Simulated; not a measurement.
**BaMnBiF (P4/nmm): electronic structure**

What is the electronic structure of BaMnBiF (P4/nmm) at the cell found before?

Computed with an electronic-structure code (DFT PBE, scalar-relativistic, plane waves, PAW, unless a step's input says otherwise).

### 1 The system as given

Symmetry: P4/nmm, No. 129, tetragonal system. The conventional cell has a = 4.513 Å, b = 4.513 Å, c = 10.058 Å, α = 90.00°, β = 90.00°, γ = 90.00°. Ba (site symmetry 4mm) has 4 F at 2.69 Å as nearest neighbours. Around Mn (site symmetry -4m2) lie 4 Bi at 2.82 Å and 4 Mn at 3.19 Å. Around Bi (site symmetry 4mm) lie 4 Mn at 2.82 Å. F (site symmetry -4m2) has 4 Ba at 2.69 Å as nearest neighbours.

Structure file:

```
Ba Mn Bi F
1.0
     4.51315    0.00000    0.00000
     0.00000    4.51315    0.00000
     0.00000    0.00000   10.05839
Ba Mn Bi F
2 2 2 2
Direct
  0.00000 0.50000 0.64478
  0.50000 0.00000 0.35522
  0.50000 0.50000 0.00000
  0.00000 0.00000 0.00000
  0.00000 0.50000 0.16768
  0.50000 0.00000 0.83232
  0.50000 0.50000 0.50000
  0.00000 0.00000 0.50000
```

Starting moments: Mn 4.32, -4.32 μB.

### 2 A single point with the electronic structure

Input file input.yaml:

```yaml
crystal:
  lattice:
    - [4.5131503992, 0.0, 0.0]
    - [0.0, 4.5131503992, 0.0]
    - [0.0, 0.0, 10.0583925278]
  atoms:
    - { symbol: Ba, position: [0.0, 0.5, 0.6447828454] }
    - { symbol: Ba, position: [0.5, 0.0, 0.3552171546] }
    - { symbol: Mn, position: [0.5, 0.5, 0.0], spin: 4.32 }
    - { symbol: Mn, position: [0.0, 0.0, 0.0], spin: -4.32 }
    - { symbol: Bi, position: [0.0, 0.5, 0.167682136] }
    - { symbol: Bi, position: [0.5, 0.0, 0.832317864] }
    - { symbol: F, position: [0.5, 0.5, 0.5] }
    - { symbol: F, position: [0.0, 0.0, 0.5] }
basis:
  ecutwfc: 420
  ecutrho_ratio: 4
kpoints:
  mp_grid: { grid: [6, 6, 4] }
  band_path:
    path:
      - [[0.0, 0.0, 0.0], [0.0, 0.5, 0.0], [0.5, 0.5, 0.0], [0.0, 0.0, 0.0], [0.0, 0.0, 0.5], [0.0, 0.5, 0.5], [0.5, 0.5, 0.5], [0.0, 0.0, 0.5]]
      - [[0.0, 0.5, 0.0], [0.0, 0.5, 0.5]]
      - [[0.5, 0.5, 0.0], [0.5, 0.5, 0.5]]
    npoints: 14
hamiltonian:
  xc: pbe
scf:
  occupations: { method: gaussian, width: 0.05 }
  lower_state_search: "off"
  n_extra_bands: 38
output:
  forces: true
  stress: true
  eigenvalues: true
  populations: true
  dos: { projected: true, de: 0.02, nscf_kmesh: { grid: [9, 9, 6] } }
  bader: true
magnetization:
  spin_polarized: true
checkpoint:
  read: start.run
  write: ck
  compress: false
  write_wavefunctions: false
  write_every: 100000
```

start.run is the folder with the converged state of an earlier run on this cell.

Command:

```console
> dft run input.yaml --threads 4 --pin off --max-ram 10240MiB --backend cpu --events-out ev --progress --plain --runs-dir out
```

**Question.** What will these runs give? Wanted: pressure; gap; spin moments in spheres; Bader charges.

**Answer**, as computed:

| quantity | value |
| --- | --- |
| pressure | -0.03 GPa |
| gap | 0.60 eV on the path, indirect |
| spin moments in spheres | Mn 3.93, -3.93 μB |
| Bader charges | Ba +1.50; Mn +0.47; Bi -1.11; F -0.86 e |

**Reading.** Only this one magnetic order is considered here. The valence top lies at Γ and the conduction bottom at M, 0.60 eV higher: an indirect gap; the top 0.3 eV of the valence band is led by Mn 3d (51 % of the projected weight, then Bi 6p with 47 %), the lowest 0.3 eV of the conduction band by Mn 3d (91 % of the projected weight). By Bader's charges (1.5 e at most) the bonding is polar. The Bader partition leaves Ba most positive, at +1.50 e. Against the measured lattice constant a of BaMnBiF, 4.5198 Å (173 K; “Crystal, magnetic, and electronic structures, and properties of new BaMnPnF (Pn = As, Sb, Bi)”, 2013, arxiv:1306.5182), the calculated 4.513 Å is off by -0.1 %. The calculation is for 0 K without zero-point motion. Against the measured lattice constant c of BaMnBiF, 9.875 Å (173 K; “Crystal, magnetic, and electronic structures, and properties of new BaMnPnF (Pn = As, Sb, Bi)”, 2013, arxiv:1306.5182), the calculated 10.058 Å is off by +1.9 %. Spin–orbit coupling is left out, though the cell holds Bi; in elements this heavy it can shift levels and gaps by tenths of an eV. No dispersion term is included, so distances between weakly bound layers or units are the least certain numbers.

The gaps are Kohn-Sham values of a semilocal functional, not quasiparticle or optical gaps. Such gaps usually fall short of the measured ones; spin-orbit coupling, left out here, narrows gaps with Bi, so the two errors partly cancel.

**Sources of the measured values.**

“Crystal, magnetic, and electronic structures, and properties of new BaMnPnF (Pn = As, Sb, Bi)”, 2013, arxiv:1306.5182 reports, for a bulk crystal of BaMnBiF at 173 K: lattice constant a 4.5198 ± 0.0014 Å; lattice constant c 9.875 ± 0.007 Å.

Cost: the run behind this (8 atoms in its input, 3 SCF iterations) took 2.1 min on 4 threads of Intel Xeon Platinum 8259CL (Skylake/Cascade Lake), with a peak memory of 2.5 GiB. The host was shared, so the time is rough. The program was a development build.
